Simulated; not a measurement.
A first try at a comparison of functionals at one structure of KBa3, space group Fm-3m, using the DFT code, driven from Python.

Script `kba3_xc.py`:
```python
# -*- coding: utf-8 -*-
import dft as az
from ase import Atoms

atoms = Atoms(
    ["K", "Ba", "Ba", "Ba"],
    scaled_positions=[
        [0.0, 0.0, 0.0],
        [0.25, 0.25, 0.25],
        [0.75, 0.75, 0.75],
        [0.0, 0.0, 0.0],
    ],
    cell=[
        [0.0, 5.130166, 5.130166],
        [5.130166, 0.0, 5.130166],
        [5.130166, 5.130166, 0.0],
    ],
    pbc=True,
)
kba3 = az.Crystal.from_ase(atoms)

base = (
    kba3.calculation()
    .pseudopotentials("paw")
    .basis(420)
    .kpoints(5)
    .occupations("Fermi-Dirac", width=0.1)
    .scf(max_iterations=85)
    .stress()
)

rows = []
for value in ["blyp", "pbesol", "lda"]:
    summary = base.functional(value).run().report
    rows.append((value, summary["free_energy_ev"] / len(summary["lattice"]["sites"]), summary["n_iterations"], sum(summary["stress_gpa"][i][i] for i in range(3)) / 3, summary["n_kpoints"]))

print("  functional   F/atom (eV)    iterations       P (GPa)      k-points")
for row in rows:
    print(f"{str(row[0]):>12s}  {row[1]:12.5f}  {row[2]:12d}  {row[3]:12.3f}  {row[4]:12d}")
```

`python kba3_xc.py` gives:
```text
Traceback (most recent call last):
  File "kba3_xc.py", line 34, in <module>
    summary = base.functional(value).run().report
              ~~~~~~~~~~~~~~~~~~~~~~~~~~^^
  ...
dft.RefusalError: atoms 0 (K) and 3 (Ba) coincide: fractional positions [0.0, 0.0, 0.0] and [0.0, 0.0, 0.0] are 0.00e0 Å apart, within the symmetry tolerance 1e-5 (fractional) on every axis — remove the duplicate or separate the sites (indices count the expanded atom list at the failing check: the typed cell's during the `space_group:` round-trip, otherwise the final one with `supercell:` and `defects:` applied)
```
(Library frames cut from the traceback.)

What is wrong, and how is it mended?

The fault: two atoms stand on one site, or all but. The change:

`kba3_xc.py`
```python
# -*- coding: utf-8 -*-
import dft as az
from ase import Atoms

atoms = Atoms(
    ["K", "Ba", "Ba", "Ba"],
    scaled_positions=[
        [0.0, 0.0, 0.0],
        [0.25, 0.25, 0.25],
        [0.75, 0.75, 0.75],
        [0.5, 0.5, 0.5],
    ],
    cell=[
        [0.0, 5.130166, 5.130166],
        [5.130166, 0.0, 5.130166],
        [5.130166, 5.130166, 0.0],
    ],
    pbc=True,
)
kba3 = az.Crystal.from_ase(atoms)

base = (
    kba3.calculation()
    .pseudopotentials("paw")
    .basis(420)
    .kpoints(5)
    .occupations("Fermi-Dirac", width=0.1)
    .scf(max_iterations=85)
    .stress()
)

rows = []
for value in ["blyp", "pbesol", "lda"]:
    summary = base.functional(value).run().report
    rows.append((value, summary["free_energy_ev"] / len(summary["lattice"]["sites"]), summary["n_iterations"], sum(summary["stress_gpa"][i][i] for i in range(3)) / 3, summary["n_kpoints"]))

print("  functional   F/atom (eV)    iterations       P (GPa)      k-points")
for row in rows:
    print(f"{str(row[0]):>12s}  {row[1]:12.5f}  {row[2]:12d}  {row[3]:12.3f}  {row[4]:12d}")
```

After the fix:

```console
$ python kba3_xc.py
  functional   F/atom (eV)    iterations       P (GPa)      k-points
        blyp   -4862.02460             8         0.191            10
      pbesol   -4775.85241             7        -0.571            10
         lda   -4708.60497             7        -1.102            10
```

What to keep in mind:
- BLYP can be off by several per cent in the lattices of metals, and by several GPa in the pressure at a fixed cell.
- The mesh is modest for a metal, so energies can be off by several to tens of meV an atom and pressures by half a GPa or more; differences at equal mesh fare better.
- Pressure is positive in compression.
- This cell is a computed structure, which may not be the phase found in nature.
- Total energies of different functionals can't be compared; pressures, moments and gaps at this one structure can.
- Run time: 17 s on 1 thread of Arm Neoverse V1 (shared host), peak memory 0.54 GiB.

(A comment or docstring line of the script was reworded after the run, the code is as it ran; lines on the test bed's own set-up are left out of the output.)
